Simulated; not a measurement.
# CH3BN2: a spread of methods and bases, part 2 of 2

Gaussian basis; the settings change from run to run. Earlier steps stand in the parts before.

**7. wB97/cc-pVTZ**

Options: unrestricted orbitals, high accuracy.

in.yaml reads:

```yaml
crystal:
  periodic: [false, false, false]
  atoms:
    - {symbol: B, position_ang: [-0.868512, 1.288620, 0.100163]}
    - {symbol: N, position_ang: [-0.169525, 0.091130, 0.063831]}
    - {symbol: C, position_ang: [0.477354, -0.913059, -0.001388]}
    - {symbol: N, position_ang: [1.026236, -2.002988, 0.012782]}
    - {symbol: H, position_ang: [-0.401147, 2.250332, -0.435533]}
    - {symbol: H, position_ang: [-1.920441, 1.327778, 0.666453]}
    - {symbol: H, position_ang: [1.917534, -2.109714, -0.451908]}
basis:
  gaussian: {orbitals: cc-pVTZ}
magnetization: {spin_polarized: true, initial_magnetization: 0}
hamiltonian: {xc: {name: wB97}}
accuracy: high
output: {forces: true}
```

Started as:

```sh
$ dft run in.yaml --threads 2 --pin off --events-out ev --progress --plain --max-ram 4352MiB
```

The log of the run:

```text
Functional definition: wB97
  name "wB97"
  cite "Chai & Head-Gordon, J. Chem. Phys. 128, 084106 (2008) doi:10.1063/1.2834918"
  cite "Becke, J. Chem. Phys. 107, 8554 (1997) doi:10.1063/1.475007"
  parameter omega = 0.4/bohr
  parameter cx1 = 1.13116
  parameter cx2 = -2.74915
  parameter cx3 = 12.0900
  parameter cx4 = -5.71642
  parameter css1 = -2.55352
  parameter css2 = 11.8926
  parameter css3 = -26.9452
  parameter css4 = 17.0927
  parameter cos1 = 3.99051
  parameter cos2 = -17.0066
  parameter cos3 = 1.07292
  parameter cos4 = 8.88211
  # The coefficients of nought are those of the uniform gas.
  exchange = spin_sum(e_x_unif_sr(omega)*poly(b97_u_x, 1, cx1, cx2, cx3, cx4)) + exact_x_lr(omega)
  correlation = spin_sum(e_c_pw_same_spin*poly(b97_u_same, 1, css1, css2, css3, css4))
      + integral(e_c_pw_opposite_spin*poly(b97_u_opposite, 1, cos1, cos2, cos3, cos4))
2705 factors; integrals over basis functions are off by at most 2.4e-8 eV
553 factors; integrals over basis functions are off by at most 2.4e-9 eV
mean field evaluation 1: about -4738.7460 eV, gradient 3.1e1 eV
mean field evaluation 2: about -4739.7903 eV, gradient 2.7e1 eV
mean field evaluation 4: about -4742.2933 eV, gradient 1.1e0 eV
mean field evaluation 8: about -4742.3015 eV, gradient 7.9e-2 eV
mean field evaluation 16: about -4742.3016 eV, gradient 4.8e-5 eV
mean field -4742.30155042 eV, -174.2763675303 hartree, gradient 7.2e-8 eV, S^2 0.000000; 0 other end points of the search recorded, 0 dependent functions left out
the calculation of the forces begins
reference -4742.30154945 eV, -174.2763674948 hartree; 14, 14 occupied and 148, 148 virtual orbitals, 2705 factors
Total energy: -4742.30154945 eV, -174.2763674948 hartree
Atom 0 at    -0.868512     1.288620     0.100163 Å, force    -0.259949     0.448906     0.012710 eV/Å
Atom 1 at    -0.169525     0.091130     0.063831 Å, force     0.172842    -0.224349    -0.029537 eV/Å
Atom 2 at     0.477354    -0.913059    -0.001388 Å, force     0.004965    -0.129795     0.035537 eV/Å
Atom 3 at     1.026236    -2.002988     0.012782 Å, force     0.158240    -0.141332    -0.052043 eV/Å
Atom 4 at    -0.401147     2.250332    -0.435533 Å, force    -0.009422     0.001004     0.003085 eV/Å
Atom 5 at    -1.920441     1.327778     0.666453 Å, force     0.003937     0.009339    -0.002960 eV/Å
Atom 6 at     1.917534    -2.109714    -0.451908 Å, force    -0.070613     0.036227     0.033208 eV/Å
Dipole moment:     0.271649     0.056794    -0.167733 e Å
```

Run time: 26 s. Hardware: 2 threads of Arm Neoverse V2, shared host; peak memory 0.96 GiB.

Largest force 0.519 eV/Å, dipole 1.56 D, ⟨S²⟩ 0.000.

**8. wB97X-V/pcseg-2**

Set apart from the defaults: charge +1, multiplicity 2, atoms shaken by 0.15 Å.

in.yaml reads:

```yaml
crystal:
  periodic: [false, false, false]
  atoms:
    - {symbol: B, position_ang: [-0.782023, 1.142222, 0.203955]}
    - {symbol: N, position_ang: [-0.106594, -0.077755, 0.176226]}
    - {symbol: C, position_ang: [0.573630, -0.853922, 0.089757]}
    - {symbol: N, position_ang: [0.947321, -2.086532, -0.131322]}
    - {symbol: H, position_ang: [-0.179885, 2.333436, -0.402628]}
    - {symbol: H, position_ang: [-1.687750, 1.357782, 0.428647]}
    - {symbol: H, position_ang: [1.598602, -2.217408, -0.372752]}
basis:
  gaussian: {orbitals: pcseg-2}
total_charge: 1
magnetization: {spin_polarized: true, initial_magnetization: 1}
hamiltonian: {xc: {name: wB97X-V}}
output: {forces: true}
```

Same command.

The log of the run:

```text
Functional definition: wB97X-V
  name "wB97X-V"
  cite "Mardirossian & Head-Gordon, Phys. Chem. Chem. Phys. 16, 9904 (2014) doi:10.1039/C3CP54374A"
  cite "Becke, J. Chem. Phys. 107, 8554 (1997) doi:10.1063/1.475007"
  cite "Vydrov & Van Voorhis, J. Chem. Phys. 133, 244103 (2010) doi:10.1063/1.3521275"
  parameter omega = 0.3/bohr
  parameter cx = 0.167
  parameter cx1 = 0.603
  parameter cx2 = 1.194
  parameter css0 = 0.556
  parameter css1 = -0.257
  parameter cos0 = 1.219
  parameter cos1 = -1.850
  parameter b = 6.0
  parameter c = 0.01
  exchange = spin_sum(e_x_unif_sr(omega)*poly(b97_u_x, 1 - cx, cx1, cx2)) + cx*exact_x_sr(omega) + exact_x_lr(omega)
  correlation = spin_sum(e_c_pw_same_spin*poly(b97_u_same, css0, css1))
      + integral(e_c_pw_opposite_spin*poly(b97_u_opposite, cos0, cos1)) + vv10(b, c)
798 factors; their error is unknown
206 factors; integrals over basis functions are off by at most 1.7e-5 eV
mean field evaluation 1: about -4708.4085 eV, gradient 5.8e1 eV
mean field evaluation 2: about -4662.7946 eV, gradient 9.9e1 eV
mean field evaluation 4: about -4722.1109 eV, gradient 1.1e1 eV
mean field evaluation 8: about -4723.0013 eV, gradient 2.5e0 eV
mean field evaluation 16: about -4723.4964 eV, gradient 9.9e-1 eV
mean field evaluation 32: about -4723.1572 eV, gradient 4.9e0 eV
mean field -4723.64785014 eV, -173.5908566890 hartree, gradient 1.3e-5 eV, S^2 0.760488; 2 other end points of the search recorded, 0 dependent functions left out
the calculation of the forces begins
reference -4723.64784820 eV, -173.5908566179 hartree; 14, 13 occupied and 148, 149 virtual orbitals, 798 factors
Total energy: -4723.64784820 eV, -173.5908566179 hartree
Atom 0 at    -0.782023     1.142222     0.203955 Å, force     9.198114     4.331861    -4.702701 eV/Å
Atom 1 at    -0.106594    -0.077755     0.176226 Å, force   -11.970560    15.332229     2.294723 eV/Å
Atom 2 at     0.573630    -0.853922     0.089757 Å, force    12.351128   -17.649617    -2.229212 eV/Å
Atom 3 at     0.947321    -2.086532    -0.131322 Å, force   -36.908317     7.839606    13.659574 eV/Å
Atom 4 at    -0.179885     2.333436    -0.402628 Å, force    -0.902918    -3.264824     1.452835 eV/Å
Atom 5 at    -1.687750     1.357782     0.428647 Å, force    -9.841719     1.317417     3.168443 eV/Å
Atom 6 at     1.598602    -2.217408    -0.372752 Å, force    38.074272    -7.906671   -13.643662 eV/Å
Dipole moment:     0.270323     0.034243     0.009238 e Å
```

Wall time 19 s (2 threads of Arm Neoverse V2, shared host); peak memory 0.53 GiB.

Largest force 41.211 eV/Å, ⟨S²⟩ 0.760.

**9. r2SCAN50/def2-TZVP**

Options: D4 dispersion, the search for lower states set to light.

in.yaml reads:

```yaml
crystal:
  periodic: [false, false, false]
  atoms:
    - {symbol: B, position_ang: [-0.868512, 1.288620, 0.100163]}
    - {symbol: N, position_ang: [-0.169525, 0.091130, 0.063831]}
    - {symbol: C, position_ang: [0.477354, -0.913059, -0.001388]}
    - {symbol: N, position_ang: [1.026236, -2.002988, 0.012782]}
    - {symbol: H, position_ang: [-0.401147, 2.250332, -0.435533]}
    - {symbol: H, position_ang: [-1.920441, 1.327778, 0.666453]}
    - {symbol: H, position_ang: [1.917534, -2.109714, -0.451908]}
basis:
  gaussian: {orbitals: def2-TZVP}
hamiltonian: {xc: {name: r2SCAN50}, dispersion: d4}
scf: {lower_state_search: light}
```

Same command.

The log of the run:

```text
Functional definition: r2SCAN50
  name "r2SCAN50"
  cite "Bursch, Neugebauer, Ehlert & Grimme, J. Chem. Phys. 156, 134105 (2022) doi:10.1063/5.0086040"
  cite "Furness, Kaplan, Ning, Perdew & Sun, J. Phys. Chem. Lett. 11, 8208 (2020) doi:10.1021/acs.jpclett.0c02405"
  cite "Furness, Kaplan, Ning, Perdew & Sun, J. Phys. Chem. Lett. 11, 9248 (2020) doi:10.1021/acs.jpclett.0c03077"
  parent r2scan
  parameter a = 0.5
  parameter k0 = 0.174
  parameter k1 = 0.065
  parameter a1 = 4.9479
  exchange = (1 - a)*r2scan_x(k0 = k0, k1 = k1, a1 = a1) + a*exact_x
  correlation = r2scan_c
900 factors; their error is unknown
mean field evaluation 1: about -4735.6774 eV, gradient 4.5e1 eV
mean field evaluation 2: about -4736.3246 eV, gradient 4.1e1 eV
mean field evaluation 4: about -4739.4343 eV, gradient 1.5e0 eV
mean field evaluation 8: about -4739.4422 eV, gradient 7.0e-2 eV
mean field evaluation 16: about -4739.4801 eV, gradient 8.4e-5 eV
mean field -4739.48013353 eV, -174.1726823723 hartree, gradient 8.4e-5 eV, S^2 0.000000; 0 other end points of the search recorded, 0 dependent functions left out
reference -4739.48014039 eV, -174.1726826242 hartree; 14, 14 occupied and 128, 128 virtual orbitals, 900 factors
Total energy: -4739.51012721 eV, -174.1737846195 hartree
```

Run time: 2.1 s. Hardware: 2 threads of Arm Neoverse V2, shared host.

**10. RPBE/6-31G***

Set apart from the defaults: charge +1, multiplicity 2, the search for lower states set to full.

Changes to in.yaml since step 9:

```diff
@@ -11,4 +11,7 @@
 basis:
-  gaussian: {orbitals: def2-TZVP}
-hamiltonian: {xc: {name: r2SCAN50}, dispersion: d4}
-scf: {lower_state_search: light}
+  gaussian: {orbitals: "6-31G*"}
+total_charge: 1
+magnetization: {spin_polarized: true, initial_magnetization: 1}
+hamiltonian: {xc: {name: RPBE}}
+scf: {lower_state_search: full}
+output: {forces: true}
```

Launched as before.

The log of the run:

```text
Functional definition: RPBE
  name "RPBE"
  cite "Hammer, Hansen & Nørskov, Phys. Rev. B 59, 7413 (1999) doi:10.1103/PhysRevB.59.7413"
  cite "Perdew, Burke & Ernzerhof, Phys. Rev. Lett. 77, 3865 (1996) doi:10.1103/PhysRevLett.77.3865"
  parameter kappa = 0.804
  parameter beta = 0.06672455060314922
  exchange = rpbe_x(kappa = kappa, mu = beta*pi^2/3)
  correlation = pbe_c(beta = beta)
792 factors; their error is unknown
mean field evaluation 1: about -4717.0111 eV, gradient 5.8e1 eV
mean field evaluation 2: about -4650.2301 eV, gradient 1.1e2 eV
mean field evaluation 4: about -4728.7131 eV, gradient 2.7e1 eV
mean field evaluation 8: about -4732.3960 eV, gradient 4.4e-1 eV
mean field evaluation 16: about -4732.3552 eV, gradient 4.7e-4 eV
mean field evaluation 32: about -4731.9001 eV, gradient 4.9e0 eV
mean field evaluation 64: about -4725.6390 eV, gradient 6.6e0 eV
mean field evaluation 96: about -4732.3552 eV, gradient 9.6e-5 eV
mean field evaluation 128: about -4732.3704 eV, gradient 2.3e0 eV
mean field -4732.35522502 eV, -173.9108468139 hartree, gradient 2.3e-5 eV, S^2 0.756439; 8 other end points of the search recorded, 0 dependent functions left out
the calculation of the forces begins
reference -4732.35524533 eV, -173.9108475603 hartree; 14, 13 occupied and 52, 53 virtual orbitals, 792 factors
Total energy: -4732.35524533 eV, -173.9108475603 hartree
Atom 0 at    -0.868512     1.288620     0.100163 Å, force     0.717953    -1.201378    -0.044819 eV/Å
Atom 1 at    -0.169525     0.091130     0.063831 Å, force    -2.364632     3.705028     0.230206 eV/Å
Atom 2 at     0.477354    -0.913059    -0.001388 Å, force     1.274093    -3.282736     0.240010 eV/Å
Atom 3 at     1.026236    -2.002988     0.012782 Å, force     0.002192     1.197836    -0.324655 eV/Å
Atom 4 at    -0.401147     2.250332    -0.435533 Å, force     0.110190     0.593748    -0.225558 eV/Å
Atom 5 at    -1.920441     1.327778     0.666453 Å, force    -0.586333     0.175199     0.263992 eV/Å
Atom 6 at     1.917534    -2.109714    -0.451908 Å, force     0.846536    -1.187697    -0.139176 eV/Å
Dipole moment:     0.109563     0.266680    -0.140517 e Å
```

Wall time 3.6 s (2 threads of Arm Neoverse V2, shared host).

Largest force 4.401 eV/Å, ⟨S²⟩ 0.756.

**11. All runs side by side**

```csv
level,charge,multiplicity,geometry,functions,energy (eV),time
wB97X-V/6-31++G**,0,1,scaled,94,-4737.966,3.5 s
wB97/def2-mTZVP,0,1,relaxed,85,-4742.051,9.5 s
PBEsol/cc-pVDZ,0,1,shaken,71,-4715.851,1.7 s
r2SCAN50/6-31++G**,0,1,scaled,94,-4734.880,4.4 s
RPBE/def2-TZVPD,0,1,relaxed,175,-4744.624,1.9 s
wB97/cc-pVTZ,0,1,relaxed,162,-4742.302,26 s
wB97X-V/pcseg-2,1,2,shaken,162,-4723.648,19 s
r2SCAN50/def2-TZVP,0,1,relaxed,142,-4739.510,2.1 s
RPBE/6-31G*,1,2,relaxed,66,-4732.355,3.6 s
```

**12. Outcome**

This closing draws on all 2 parts.

```
                                         quantity                  value
                                             runs                      9
                                         quickest  PBEsol/cc-pVDZ, 1.7 s
                                          slowest     wB97/cc-pVTZ, 26 s
spread of total energies, same state and geometry                 5.1 eV
                  dipole, same state and geometry         1.51 to 1.74 D
```

Run time spans a factor of 15, from PBEsol/cc-pVDZ to wB97/cc-pVTZ. The jobs differ in tasks and options as well as level. The totals spread over 5 eV; they can't be compared across methods or bases. At the PBE0-D4/def2-TZVP geometry and in the same state, runs without warnings or point charges leave forces up to 1.21 eV/Å (RPBE/def2-TZVPD), against 10.8 eV/Å where the atoms were moved. At that geometry and state the dipole changes by 16 % between the lowest and highest value.
